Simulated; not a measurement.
**InCH3 on Ti (100)**

This session takes Ti and sets out to find the bulk's equilibrium cell, prepare the clean (100) slab, then compare the adsorption sites of InCH3.

Program: an electronic-structure code. Level of theory: DFT PBE+D3(BJ), scalar-relativistic, plane waves, PAW. These are calculated values, not measurements.

**The experiment to reproduce.**

“Impact of oxygen ordering on titanium lattice parameters”, 2024, arxiv:2402.07147 reports, for a bulk crystal of Ti at 298 K: lattice constant a 2.9536 ± 0.0001 Å; lattice constant c 4.685 ± 0.0001 Å.

The results are compared with them further down.

## (1) The system as given

It takes space group P6_3/mmc (No. 194, hexagonal). The conventional cell has a = 2.950 Å, b = 2.950 Å, c = 4.686 Å, α = 90.00°, β = 90.00°, γ = 120.00°. Ti (site symmetry -6m2) has 12 Ti at 2.90 to 2.95 Å as nearest neighbours.

As a file:

```
CELL_PARAMETERS angstrom
2.95000 0.00000 0.00000
-1.47500 2.55477 0.00000
0.00000 0.00000 4.68600
ATOMIC_POSITIONS crystal
Ti 0.33333 0.66667 0.25000
Ti 0.66667 0.33333 0.75000
```

Source of the structure: the Crystallography Open Database.

## (2) Probe: one point at the start

Contents of input.yaml:

```yaml
crystal:
  lattice:
    - [2.9499978604, 0.0, 0.0]
    - [-1.4749989302, 2.5547730882, 0.0]
    - [0.0, 0.0, 4.686]
  atoms:
    - { symbol: Ti, position: [0.3333333333, 0.6666666667, 0.25] }
    - { symbol: Ti, position: [0.6666666667, 0.3333333333, 0.75] }
basis:
  ecutwfc: 420
kpoints:
  mp_grid: { grid: [9, 9, 4] }
hamiltonian:
  xc: pbe
  dispersion: d3bj
scf:
  occupations: { method: gaussian, width: 0.1 }
output:
  forces: true
  stress: true
  eigenvalues: true
```

Command:

```
$ dft run input.yaml --threads 4 --pin off --max-ram 12288MiB --backend cpu --events-out ev --progress --plain --runs-dir out
```

What it wrote, cut to the lines that bear on the results:

```text
[...]
SCF converged after 6 iterations
Free energy (F): -5000.527402 eV
[...]
E sigma→0 (E₀):  -5000.523177 eV
Entropy (-TS):   -0.008450 eV (-4.225 meV/atom)
Fermi energy:    13.100648 eV
[...]
--- Forces (eV/Å), atoms counted from 1 ---
  atom   1  Ti     0.00000000    -0.00000000     0.00000000
  atom   2  Ti     0.00000000     0.00000000     0.00000000
[...]
--- Stress (GPa, compression-positive) ---
       -6.931314      -0.000000       0.000000
        0.000000      -6.931314       0.000000
        0.000000       0.000000      -8.354827
  P = ⅓ Tr σ = -7.4058 GPa (-74.058 kbar)
--- Band table (eV; the first three rows and the last of 36) ---
  k-point 0: bands = ["-43.7169", "-43.5892", "-20.3016", "-19.6896", "-19.6896", "-19.6307", "-19.5947", "-19.5947", "6.9739", "10.4774", "13.8147", "13.8962", "13.8962", "13.9835", "14.3791", "14.3791"]
[...]
```

Wall time 0.84 s (4 threads of an Arm CPU, shared host); peak memory 0.3 GiB.

From the probe: pressure -7.4 GPa, largest force 0.00 eV/Å, gap on this mesh none (metal). The gap decides the next run's mesh: 18×18×10 points.

## (3) Full relaxation

Edit input.yaml of step 2 so:

```diff
@@ -11,3 +11,3 @@
 kpoints:
-  mp_grid: { grid: [9, 9, 4] }
+  mp_grid: { grid: [18, 18, 10] }
 hamiltonian:
@@ -21 +21,10 @@
   eigenvalues: true
+  write_density: true
+  write_potential: true
+  elf: true
+  volumetric_format: npy
+relax:
+  adjacent_minimum: "off"
+  f_tol: 0.005
+  max_steps: 80
+  cell: { stress_tol: 0.05 }
```

Command:

```
$ dft run input.yaml --threads 4 --pin off --max-ram 12288MiB --backend cpu --events-out ev --progress --plain --runs-dir out
```

What it wrote:

```text
Warning: RAYON_NUM_THREADS=4 ignored (pool sized by the plan → 4); use --threads N
Engine: dft, aarch64-unknown-linux-gnu
Pseudopotentials: kind: paw
Pseudopotential: Ti, paw, valence charge 12, recommended cutoff 420 eV (normal), Ti.paw
Functional definition: PBE
  parameter kappa = 0.804
  parameter beta = 0.06672455060314922
  exchange = pbe_x(kappa = kappa, mu = beta*pi^2/3)
  correlation = pbe_c(beta = beta)
Crystal: 2 atoms, lattice volume = 35.316 Å³
Basis set: ecut = 420 eV, 687 PW (Γ), exchange–correlation on 40×40×64 points (8 copies of the dense FFT grid, shifted against one another)
Bands: 16, of which v1, the nominal top of the filled ones, is band 12 counted from 1 (11 counted from 0)
Symmetry: 24 space group operations
Space group: P63/mmc (ITA 194), of the structure as read, at distance tolerance 3.3e-5 Å
k-points: 222 of 3240
Non-local potential: Ti, projectors of the file, l = 0: 3, l = 1: 2, l = 2: 3, l = 3: 1
PAW form: soft (Blöchl's): semilocal exchange-correlation on the pseudo side does not see the compensation charge
PAW one-centre angular grid: Ti, 590 points (default); XC on 64 Gauss nodes
Initial density: superposition of atomic densities (neutral atoms: chi_scale 0, normalization atom), corrected by the library's trained network
Initial wavefunctions: pseudopotential atomic-orbital guess
Functional: x = pbe(κ = 0.804, μ = 0.2195149727645171), c = pbe(β = 0.06672455060314922)
SCF iter   1: F=—  HF=-5000.519654 eV  |F-HF|=—  |Δ(HF+E_count)|=         —  Δρ=4.89e-3  dr2=4.01e-3  ethr=1.77e-3  ⟨swp⟩=3.6  Hψ=14215  notcnv=0
preconditioner: auto → none  [metal: Δε(μ)=0.007 eV  Ē_g=2.795 eV  σ=0.100 eV  W_gap=0.04  n_scr=8 (ndim 8)  ℏωp=17.7 eV  f_vac=0.000  D(μ)=1.89/eV (n_scr^D=22)  sad-step TF]
SCF iter   2: F=—  HF=-5000.518769 eV  |F-HF|=—  |Δ(HF+E_count)|=   8.86e-4  Δρ=2.45e-3  dr2=1.07e-3  ethr=1.67e-5  ⟨swp⟩=1.0  Hψ=5328  notcnv=0
SCF iter   3: F=—  HF=-5000.518925 eV  |F-HF|=—  |Δ(HF+E_count)|=   1.56e-4  Δρ=3.16e-4  dr2=1.42e-5  ethr=4.47e-6  ⟨swp⟩=2.5  Hψ=5276  notcnv=0
SCF iter   4: F=—  HF=-5000.518960 eV  |F-HF|=—  |Δ(HF+E_count)|=   3.41e-5  Δρ=8.40e-5  dr2=2.13e-6  ethr=5.93e-8  ⟨swp⟩=2.4  Hψ=6096  notcnv=0
iter 5 did not close the SCF: its close was put off for the readings that it lacked (scf_convergence_deferred on its scf_iter line)
SCF iter   5: F=-5000.518959 eV  HF=-5000.518959 eV  |F-HF|=2.27e-10  |Δ(HF+E_count)|=   6.67e-7  Δρ=9.87e-6  dr2=2.22e-8  ethr=8.86e-9  ⟨swp⟩=2.6  Hψ=6064  notcnv=0
SCF iter   6: F=-5000.518959 eV  HF=-5000.518959 eV  |F-HF|=1.09e-11  |Δ(HF+E_count)|=   5.36e-9  Δρ=6.79e-7  dr2=8.65e-11  ethr=9.25e-11  ⟨swp⟩=4.2  Hψ=17147  notcnv=0
the search or the solves at the SCF's close seem to have found levels that the self-consistency loop had missed (the run counts 2). By its estimate they hold under 1e-12 electrons; where the run keeps them, the occupations were computed again with them
SCF 1 converged in 6 iterations: F = -5000.518959 eV  dr2 = 8.65e-11
relax step   1: F+E_penalty+E_count = -5000.51895886 eV  Δ(F+E_penalty+E_count) = +0.000e0 eV  max|allowed force component| = 1.388e-16 eV/Å  Δτ_max = 0.0000 Å  P = -7.276 GPa  Ω = 35.316 Å³  (6 SCF iters, dr2 threshold 1.00e-7 eV, accepted)
Crystal: 2 atoms, lattice volume = 30.495 Å³
Basis set: ecut = 420 eV, 603 PW (Γ), exchange–correlation on 40×40×64 points (8 copies of the dense FFT grid, shifted against one another)
Initial density: handed on by an earlier stage of this run
Initial wavefunctions: those handed on with the density
iter 1 solved again at ethr=2.43e-5 eV; its pass at ethr=3.10e-3 eV (dr2=5.84e-3 eV) is discarded
SCF iter   1: F=—  HF=-5000.492779 eV  |F-HF|=—  |Δ(HF+E_count)|=         —  Δρ=4.74e-3  dr2=6.04e-3  ethr=2.43e-5  ⟨swp⟩=1.0  Hψ=23790  notcnv=0
preconditioner: auto → none  [metal: Δε(μ)=0.013 eV  Ē_g=3.170 eV  σ=0.100 eV  W_gap=0.07  n_scr=8 (ndim 8)  ℏωp=19.0 eV  f_vac=0.000  D(μ)=1.73/eV (n_scr^D=22)]
SCF iter   2: F=—  HF=-5000.492817 eV  |F-HF|=—  |Δ(HF+E_count)|=   3.86e-5  Δρ=1.87e-3  dr2=4.48e-4  ethr=2.43e-5  ⟨swp⟩=2.4  Hψ=5242  notcnv=0
SCF iter   3: F=—  HF=-5000.493469 eV  |F-HF|=—  |Δ(HF+E_count)|=   6.52e-4  Δρ=4.58e-4  dr2=2.75e-5  ethr=1.87e-6  ⟨swp⟩=2.0  Hψ=4361  notcnv=0
SCF iter   4: F=—  HF=-5000.493498 eV  |F-HF|=—  |Δ(HF+E_count)|=   2.88e-5  Δρ=5.51e-5  dr2=7.30e-7  ethr=1.14e-7  ⟨swp⟩=2.3  Hψ=4962  notcnv=0
iter 5 did not close the SCF: its close was put off for the readings that it lacked (scf_convergence_deferred on its scf_iter line)
SCF iter   5: F=-5000.493498 eV  HF=-5000.493498 eV  |F-HF|=5.24e-9  |Δ(HF+E_count)|=   1.20e-7  Δρ=6.66e-6  dr2=7.57e-9  ethr=3.04e-9  ⟨swp⟩=2.0  Hψ=4334  notcnv=0
SCF iter   6: F=-5000.493498 eV  HF=-5000.493498 eV  |F-HF|=4.09e-11  |Δ(HF+E_count)|=   2.98e-9  Δρ=8.73e-7  dr2=6.54e-11  ethr=3.15e-11  ⟨swp⟩=3.7  Hψ=16687  notcnv=0
SCF 2 converged in 6 iterations: F = -5000.493498 eV  dr2 = 6.54e-11
relax step   2: F+E_penalty+E_count = -5000.49349795 eV  Δ(F+E_penalty+E_count) = +2.546e-2 eV  max|allowed force component| = 1.203e-16 eV/Å  Δτ_max = 0.0000 Å  P = +10.981 GPa  Ω = 30.495 Å³  energy of the carried Pulay correction = +4.479e-4 eV  (6 SCF iters, dr2 threshold 2.00e-7 eV, rejected (line search))
Crystal: 2 atoms, lattice volume = 33.225 Å³
Basis set: ecut = 420 eV, 627 PW (Γ), exchange–correlation on 40×40×64 points (8 copies of the dense FFT grid, shifted against one another)
iter 1 solved again at ethr=7.84e-6 eV; its pass at ethr=3.10e-3 eV (dr2=1.88e-3 eV) is discarded
SCF iter   1: F=—  HF=-5000.573447 eV  |F-HF|=—  |Δ(HF+E_count)|=         —  Δρ=2.58e-3  dr2=1.94e-3  ethr=7.84e-6  ⟨swp⟩=1.0  Hψ=23801  notcnv=0
preconditioner: auto → none  [metal: Δε(μ)=0.009 eV  Ē_g=2.921 eV  σ=0.100 eV  W_gap=0.05  n_scr=8 (ndim 8)  ℏωp=18.2 eV  f_vac=0.000  D(μ)=1.80/eV (n_scr^D=22)]
SCF iter   2: F=—  HF=-5000.573703 eV  |F-HF|=—  |Δ(HF+E_count)|=   2.56e-4  Δρ=1.12e-3  dr2=1.74e-4  ethr=7.84e-6  ⟨swp⟩=2.1  Hψ=4570  notcnv=0
SCF iter   3: F=—  HF=-5000.573970 eV  |F-HF|=—  |Δ(HF+E_count)|=   2.67e-4  Δρ=2.53e-4  dr2=1.14e-5  ethr=7.26e-7  ⟨swp⟩=2.3  Hψ=4843  notcnv=0
SCF iter   4: F=—  HF=-5000.573972 eV  |F-HF|=—  |Δ(HF+E_count)|=   1.91e-6  Δρ=3.50e-5  dr2=3.22e-7  ethr=4.74e-8  ⟨swp⟩=3.0  Hψ=6468  notcnv=0
SCF iter   5: F=—  HF=-5000.573971 eV  |F-HF|=—  |Δ(HF+E_count)|=   8.32e-7  Δρ=4.28e-6  dr2=3.27e-9  ethr=1.34e-9  ⟨swp⟩=2.0  Hψ=4339  notcnv=0
SCF iter   6: F=—  HF=-5000.573971 eV  |F-HF|=—  |Δ(HF+E_count)|=   1.47e-9  Δρ=5.89e-7  dr2=3.55e-11  ethr=1.36e-11  ⟨swp⟩=2.3  Hψ=6182  notcnv=0
SCF iter   7: F=-5000.573971 eV  HF=-5000.573971 eV  |F-HF|=1.82e-12  |Δ(HF+E_count)|=  1.82e-11  Δρ=5.51e-8  dr2=3.71e-13  ethr=1.00e-12  ⟨swp⟩=4.7  Hψ=13011  notcnv=0
SCF 3 converged in 7 iterations: F = -5000.573971 eV  dr2 = 3.71e-13
relax step   3: F+E_penalty+E_count = -5000.57397105 eV  Δ(F+E_penalty+E_count) = -5.501e-2 eV  max|allowed force component| = 1.943e-16 eV/Å  Δτ_max = 0.0000 Å  P = -0.802 GPa  Ω = 33.225 Å³  energy of the carried Pulay correction = +1.868e-4 eV  (7 SCF iters, accepted)
Crystal: 2 atoms, lattice volume = 32.983 Å³
iter 1 solved again at ethr=5.45e-8 eV; its pass at ethr=3.10e-3 eV (dr2=1.31e-5 eV) is discarded
SCF iter   1: F=—  HF=-5000.574589 eV  |F-HF|=—  |Δ(HF+E_count)|=         —  Δρ=2.52e-4  dr2=2.02e-5  ethr=5.45e-8  ⟨swp⟩=2.0  Hψ=23328  notcnv=0
preconditioner: auto → none  [metal: Δε(μ)=0.017 eV  Ē_g=2.954 eV  σ=0.100 eV  W_gap=0.10  n_scr=8 (ndim 8)  ℏωp=18.3 eV  f_vac=0.000  D(μ)=1.77/eV (n_scr^D=22)]
SCF iter   2: F=—  HF=-5000.574562 eV  |F-HF|=—  |Δ(HF+E_count)|=   2.65e-5  Δρ=9.86e-5  dr2=1.41e-6  ethr=5.45e-8  ⟨swp⟩=3.0  Hψ=6495  notcnv=0
SCF iter   3: F=—  HF=-5000.574564 eV  |F-HF|=—  |Δ(HF+E_count)|=   1.42e-6  Δρ=2.88e-5  dr2=1.29e-7  ethr=5.89e-9  ⟨swp⟩=2.0  Hψ=4249  notcnv=0
iter 4 did not close the SCF: its close was put off for the readings that it lacked (scf_convergence_deferred on its scf_iter line)
SCF iter   4: F=-5000.574564 eV  HF=-5000.574564 eV  |F-HF|=6.77e-10  |Δ(HF+E_count)|=   2.50e-7  Δρ=3.06e-6  dr2=2.61e-9  ethr=5.36e-10  ⟨swp⟩=2.0  Hψ=4368  notcnv=0
iter 5 did not close the SCF: its close was put off for the readings that it lacked (scf_convergence_deferred on its scf_iter line)
SCF iter   5: F=-5000.574564 eV  HF=-5000.574564 eV  |F-HF|=8.19e-12  |Δ(HF+E_count)|=  1.31e-10  Δρ=2.69e-7  dr2=1.22e-11  ethr=1.09e-11  ⟨swp⟩=2.0  Hψ=4391  notcnv=0
SCF iter   6: F=-5000.574564 eV  HF=-5000.574564 eV  |F-HF|=9.09e-13  |Δ(HF+E_count)|=  3.64e-12  Δρ=4.72e-8  dr2=2.01e-13  ethr=1.00e-12  ⟨swp⟩=3.0  Hψ=13446  notcnv=0
SCF 4 converged in 6 iterations: F = -5000.574564 eV  dr2 = 2.01e-13
relax step   4: F+E_penalty+E_count = -5000.57456415 eV  Δ(F+E_penalty+E_count) = -5.931e-4 eV  max|allowed force component| = 1.110e-16 eV/Å  Δτ_max = 0.0000 Å  P = +0.077 GPa  Ω = 32.983 Å³  energy of the carried Pulay correction = +2.092e-4 eV  (6 SCF iters, dr2 threshold 2.00e-7 eV, accepted)
Crystal: 2 atoms, lattice volume = 33.004 Å³
iter 1 solved again at ethr=3.17e-10 eV; its pass at ethr=3.10e-3 eV (dr2=7.61e-8 eV) is discarded
SCF iter   1: F=—  HF=-5000.574594 eV  |F-HF|=—  |Δ(HF+E_count)|=         —  Δρ=2.27e-5  dr2=1.38e-7  ethr=3.17e-10  ⟨swp⟩=2.2  Hψ=23242  notcnv=0
preconditioner: auto → none  [metal: Δε(μ)=0.018 eV  Ē_g=2.951 eV  σ=0.100 eV  W_gap=0.10  n_scr=8 (ndim 8)  ℏωp=18.3 eV  f_vac=0.000  D(μ)=1.78/eV (n_scr^D=22)]
iter 2 did not close the SCF: its close was put off for the readings that it lacked (scf_convergence_deferred on its scf_iter line)
SCF iter   2: F=-5000.574569 eV  HF=-5000.574569 eV  |F-HF|=1.32e-8  |Δ(HF+E_count)|=   2.52e-5  Δρ=9.61e-6  dr2=1.07e-8  ethr=3.17e-10  ⟨swp⟩=2.2  Hψ=5779  notcnv=0
iter 3 did not close the SCF: its close was put off for the readings that it lacked (scf_convergence_deferred on its scf_iter line)
SCF iter   3: F=-5000.574569 eV  HF=-5000.574569 eV  |F-HF|=1.73e-9  |Δ(HF+E_count)|=   1.25e-8  Δρ=2.94e-6  dr2=9.83e-10  ethr=4.48e-11  ⟨swp⟩=2.1  Hψ=4445  notcnv=0
iter 4 did not close the SCF: its close was put off for the readings that it lacked (scf_convergence_deferred on its scf_iter line)
SCF iter   4: F=-5000.574569 eV  HF=-5000.574569 eV  |F-HF|=7.28e-12  |Δ(HF+E_count)|=   1.96e-9  Δρ=2.98e-7  dr2=2.20e-11  ethr=4.09e-12  ⟨swp⟩=2.0  Hψ=4486  notcnv=0
iter 5 did not close the SCF: its close was put off for the readings that it lacked (scf_convergence_deferred on its scf_iter line)
SCF iter   5: F=-5000.574569 eV  HF=-5000.574569 eV  |F-HF|=9.09e-13  |Δ(HF+E_count)|=    0.00e0  Δρ=4.56e-8  dr2=4.28e-13  ethr=1.00e-12  ⟨swp⟩=1.0  Hψ=3552  notcnv=0
SCF iter   6: F=-5000.574569 eV  HF=-5000.574569 eV  |F-HF|=9.09e-13  |Δ(HF+E_count)|=  1.82e-12  Δρ=5.43e-9  dr2=2.60e-15  ethr=1.00e-12  ⟨swp⟩=3.0  Hψ=12038  notcnv=0
SCF 5 converged in 6 iterations: F = -5000.574569 eV  dr2 = 2.60e-15
relax step   5: F+E_penalty+E_count = -5000.57456885 eV  Δ(F+E_penalty+E_count) = -4.705e-6 eV  max|allowed force component| = 1.758e-16 eV/Å  Δτ_max = 0.0000 Å  P = +0.002 GPa  Ω = 33.004 Å³  energy of the carried Pulay correction = +2.073e-4 eV  (6 SCF iters, accepted)
Initial wavefunctions: pseudopotential atomic-orbital guess (no wavefunctions were taken with the density)
iter 1 solved again at ethr=2.29e-9 eV; its pass at ethr=3.10e-3 eV (dr2=5.49e-7 eV) is discarded
SCF iter   1: F=—  HF=-5000.574288 eV  |F-HF|=—  |Δ(HF+E_count)|=         —  Δρ=7.96e-5  dr2=2.62e-7  ethr=2.29e-9  ⟨swp⟩=2.8  Hψ=24189  notcnv=0
SCF iter   2: F=—  HF=-5000.574263 eV  |F-HF|=—  |Δ(HF+E_count)|=   2.50e-5  Δρ=3.90e-5  dr2=6.67e-8  ethr=1.09e-9  ⟨swp⟩=2.3  Hψ=5726  notcnv=0
SCF iter   3: F=—  HF=-5000.574263 eV  |F-HF|=—  |Δ(HF+E_count)|=   1.03e-7  Δρ=6.07e-6  dr2=6.08e-9  ethr=2.78e-10  ⟨swp⟩=3.0  Hψ=6332  notcnv=0
SCF iter   4: F=—  HF=-5000.574263 eV  |F-HF|=—  |Δ(HF+E_count)|=  7.94e-10  Δρ=1.81e-6  dr2=2.82e-10  ethr=2.53e-11  ⟨swp⟩=2.0  Hψ=5662  notcnv=0
iter 5 did not close the SCF: its close was put off for the readings that it lacked (scf_convergence_deferred on its scf_iter line)
SCF iter   5: F=-5000.574263 eV  HF=-5000.574263 eV  |F-HF|=9.09e-13  |Δ(HF+E_count)|=  3.61e-10  Δρ=5.26e-8  dr2=3.54e-13  ethr=1.17e-12  ⟨swp⟩=2.7  Hψ=6063  notcnv=0
SCF iter   6: F=-5000.574263 eV  HF=-5000.574263 eV  |F-HF|=1.82e-12  |Δ(HF+E_count)|=  9.09e-13  Δρ=1.31e-8  dr2=1.22e-14  ethr=1.00e-12  ⟨swp⟩=2.8  Hψ=11240  notcnv=0
SCF 6 converged in 6 iterations: F = -5000.574263 eV  dr2 = 1.22e-14
relax step   6: F+E_penalty+E_count = -5000.57426309 eV  Δ(F+E_penalty+E_count) = +3.058e-4 eV  max|allowed force component| = 1.850e-16 eV/Å  Δτ_max = 0.0000 Å  P = +0.018 GPa  Ω = 33.004 Å³  stress off target by 2.56e-2 GPa  SCF on the basis re-selected at this cell (its energy is not comparable with the rows above)  (6 SCF iters)
basis re-selected at this cell: Δ(F+E_penalty+E_count) = +3.058e-4 eV, ΔP = +0.016 GPa vs the last step (what re-selecting the basis moved, of the pressure what is left beyond the Pulay correction that the steps carried, after the strain that the cell walked since its last selection, with what the two solves' SCF thresholds leave and, on support functions, any second-order correction that the steps lacked; it is no measure of the basis error at this ecutwfc). This SCF's stress stands 2.56e-2 GPa from its target on what of the cell is left free (relax.cell.stress_tol is 5.00e-2 GPa) and its largest allowed force component is 1.85e-16 eV/Å (relax.f_tol is 5.00e-3 eV/Å): within both
SCF converged after 6 iterations
Free energy (F): -5000.574263 eV
Harris-Foulkes:  -5000.574263 eV  (|F-HF|=1.82e-12)
Internal energy: -5000.565386 eV  (E = F + TS)
E sigma→0 (E₀):  -5000.569824 eV
Entropy (-TS):   -0.008878 eV (-4.439 meV/atom)
Fermi energy:    14.216016 eV
--- Per-component energies (eV) ---
  E_band       = -293.958322
  E_kinetic    = 547.539088
  E_local      = -1569.221516  (includes V_loc(G=0)·N_el)
  E_nonlocal   = 16.279939
  E_hartree    = 649.473840
  E_xc         = -195.849311
  E_vxc        = -245.115885  (∫ρ·V_xc dr)
  E_paw        = -2095.546878  (= ΣΔE_a)
  E_vpaw       = -342.387849  (= ΣTr[D̂ρ^β])
  E_aug_tail   = 0.000223  (compensation charges beyond the density's cutoff)
  E_ewald      = -2351.971146
  E_disp       = -1.269624  (pairwise vdW)
  E_smearing   = -0.008878  (= −TS)
  E_closure    = -0.000000  (closes the sum)
  Σ components = -5000.574263   (vs F -5000.574263, Δ=0.00e0)
--- Forces (eV/Å), atoms counted from 1 ---
  atom   1  Ti     0.00000000    -0.00000000     0.00000000
  atom   2  Ti     0.00000000     0.00000000     0.00000000
  max |Σ_I F_I| component: 1.11e-16 eV/Å
--- Stress (GPa, compression-positive) ---
        0.025568       0.000000       0.000000
        0.000000       0.025568       0.000000
        0.000000       0.000000       0.002230
  P = ⅓ Tr σ = 0.0178 GPa (0.178 kbar)
--- Band table (eV; the first three rows and the last of 222) ---
  k-point 0: bands = ["-42.5218", "-42.3521", "-19.1911", "-18.4380", "-18.4380", "-18.3529", "-18.3204", "-18.3204", "7.9137", "11.3958", "15.0108", "15.0108", "15.1089", "15.1338", "15.5495", "15.5495"]
  k-point 1: bands = ["-42.5178", "-42.3563", "-19.1715", "-18.4352", "-18.4352", "-18.3744", "-18.3233", "-18.3233", "8.0024", "11.3622", "14.9494", "14.9657", "14.9657", "15.0833", "15.4990", "15.4990"]
  k-point 2: bands = ["-42.5059", "-42.3685", "-19.1143", "-18.4365", "-18.4269", "-18.4269", "-18.3317", "-18.3317", "8.2631", "11.2305", "14.5964", "14.8843", "14.8843", "14.9401", "15.3680", "15.3680"]
  k-point 221: bands = ["-42.3365", "-42.3365", "-18.9746", "-18.9746", "-18.7608", "-18.7608", "-18.4672", "-18.4672", "12.8881", "12.8881", "13.0637", "13.0637", "14.0094", "14.0094", "15.9778", "15.9778"]
--- Relaxed structure (5 steps of the walk, 4 accepted, 1 SCFs on fresh bases) ---
  F+E_penalty+E_count = -5000.57426309 eV   max|allowed force component| = 1.850e-16 eV/Å   (the final SCF, on the basis selected at the relaxed cell)
  cell:  # Å, volume = 33.0040 Å³
    - [2.886464975538928, 0.0, 0.0]
    - [-1.443232487769464, 2.4997519959507395, 0.0]
    - [0.0, 0.0, 4.57408231556776]
  atoms:
    - { symbol: Ti, position: [0.33333333333333337, 0.6666666666666667, 0.24999999999999997] }
    - { symbol: Ti, position: [0.6666666666666667, 0.33333333333333337, 0.75] }
```

It took 29 s on 4 threads of an Arm CPU, shared host; peak memory 0.43 GiB.

The steps of the relaxation:

```csv
step,energy from step 1 (eV/cell),largest force component (eV/Å),pressure (GPa),volume (Å³)
1,0.0000,0.0000,-7.28,35.32
2,0.0255,0.0000,10.98,30.49
3,-0.0550,0.0000,-0.80,33.23
4,-0.0556,0.0000,0.08,32.98
5,-0.0556,0.0000,0.00,33.00
6,-0.0553,0.0000,0.02,33.00
```

Step 1 is the start. Step 6 repeats the geometry before it on a plane-wave basis chosen anew for that cell, so its energy need not be comparable with the rows above. Step 2 was tried and not accepted.

|  | before | after | change |
| --- | --- | --- | --- |
| a (Å) | 2.950 | 2.886 | -2.2 % |
| b (Å) | 2.950 | 2.886 | -2.2 % |
| c (Å) | 4.686 | 4.574 | -2.4 % |
| volume (Å³/atom) | 17.66 | 16.50 | -6.5 % |
| shortest distance (Å) | 2.897 | 2.830 | -2.3 % |
| space group (0.01 Å) | P6_3/mmc | P6_3/mmc | same |

The run keeps the 24 symmetry operations of the start, so it could not have lowered the symmetry.

Density in a lattice plane of the grid's cell (edges 2.89 and 4.57 Å, at 0.333 of the third edge), which holds Ti.

Ten even steps from '0' (0.19 e/Å³) to '9' (10.00 e/Å³):
```
0000000000000000
0000000001221100
0000000124554310
0000000247897520
0000000258999631
0000000247898520
0000000024554310
0000000001221000
0000000000000000
0000000000000000
0000000000000000
0000000000000000
0000000000000000
0000000000000000
0000000000000000
0000000000000000
0000000000000000
0000000000000000
0000000000000000
0000000000000000
```
Columns run along the first of these edges and rows up along the second, over one cell in 16 and 20 even steps from the bottom left corner. Atoms in the plane (fractional): Ti at (0.67, 0.75).

ELF in the same plane.

Values, 12 rows by 8 columns:
```
0.17 0.44 0.36 0.13 0.25 0.48 0.43 0.16
0.13 0.29 0.21 0.23 0.58 0.49 0.54 0.51
0.18 0.23 0.16 0.35 0.57 0.08 0.21 0.63
0.13 0.29 0.21 0.23 0.58 0.49 0.54 0.51
0.18 0.44 0.36 0.14 0.26 0.46 0.42 0.18
0.30 0.36 0.34 0.27 0.23 0.24 0.23 0.23
0.18 0.13 0.14 0.23 0.45 0.59 0.57 0.37
0.13 0.20 0.17 0.15 0.41 0.70 0.64 0.28
0.17 0.33 0.29 0.16 0.37 0.69 0.62 0.24
0.13 0.20 0.17 0.15 0.41 0.70 0.64 0.28
0.17 0.13 0.13 0.22 0.45 0.60 0.58 0.37
0.31 0.37 0.36 0.28 0.21 0.20 0.20 0.23
```
Columns run along the first of these edges and rows up along the second, over one cell in 8 and 12 even steps from the bottom left corner. Atoms in the plane (fractional): Ti at (0.67, 0.75).

Both are smooth fields of the valence electrons: close to the nuclei they are not physical.

The highest ELF values outside the cores: 0.77 between the atoms, 2.0 Å from Ti.

[end of part 1 of 4]
